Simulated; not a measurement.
Program: an electronic-structure code.

input.yaml

```yaml
accuracy: low
crystal:
  lattice:
    - [3.911582, -2.236037, 0.0]
    - [3.911582, 2.236037, 0.0]
    - [-0.386245, 0.0, 10.908077]
  atoms:
    - { symbol: Be, position: [0.77654135, 0.53144269, 0.80529436] }
    - { symbol: Be, position: [0.7171992, 0.52338685, 0.32562924] }
    - { symbol: Be, position: [0.40544869, 0.21010237, 0.72407207] }
    - { symbol: Be, position: [0.35223225, 0.21629419, 0.20559055] }
    - { symbol: B, position: [1.08675927, -0.14365537, 0.77941695] }
    - { symbol: B, position: [0.08482044, 0.86828055, 0.25867265] }
    - { symbol: H, position: [0.59832886, 0.52169035, 1.01004224] }
    - { symbol: H, position: [0.70943456, 0.32957508, 0.52717277] }
    - { symbol: H, position: [0.36064985, 0.00685841, 0.54636084] }
    - { symbol: H, position: [0.03461427, 0.36985103, 0.5288587] }
    - { symbol: H, position: [0.41283324, -0.00133078, 0.00129707] }
    - { symbol: H, position: [0.16638926, 0.42493637, 0.00171503] }
    - { symbol: O, position: [0.66021496, 0.65843885, 0.9630504] }
    - { symbol: O, position: [0.7135283, 0.52765932, 0.49606813] }
    - { symbol: O, position: [0.09293392, 0.17324625, 0.81208659] }
    - { symbol: O, position: [0.36745914, 0.57366574, 0.74677236] }
    - { symbol: O, position: [0.76139254, -0.10187717, 0.73911946] }
    - { symbol: O, position: [0.10397853, 0.56259946, 0.27683679] }
    - { symbol: O, position: [0.38097243, -0.10709225, 0.28665569] }
    - { symbol: O, position: [0.77705935, 0.20200742, 0.24535109] }
    - { symbol: O, position: [0.3296393, 0.24379029, 0.56780196] }
    - { symbol: O, position: [0.34204772, 0.25092965, 0.05117727] }
basis:
  ecutwfc: 420.0
kpoints:
  mp_grid: { grid: [2, 2, 1] }
hamiltonian:
  xc: pbe
  dispersion: d3bj
scf:
  occupations: { method: fermi_dirac, width: 0.05 }
  lower_state_search: "off"
  max_iter: 96
md:
  timestep: 0.5
  n_steps: 25
  ensemble: nvt_langevin
  initial_velocities: maxwell_boltzmann
  seed: 358235
  friction: 1.0
```

Run as:

```bash
$ dft run input.yaml --threads 1 --pin off --max-ram 3072MiB --backend cpu --events-out ev --progress --plain --runs-dir out
```

Question: Does this input run?

Answer: The input was rejected before any iteration.

```
Error: invalid value for `md.temperature`: is required — the nvt_* ensembles, npt_langevin and the maxwell_boltzmann velocity draw need a target temperature in K
```

Run time: the PBE-D3(BJ) dynamics run behind this (22 atoms in its input) lasted 0.03 s of wall time on one thread of Intel Xeon Platinum 8259CL (Skylake/Cascade Lake), with a peak memory of 0.052 GiB. The host was shared, so the time is rough. The program was a development build.
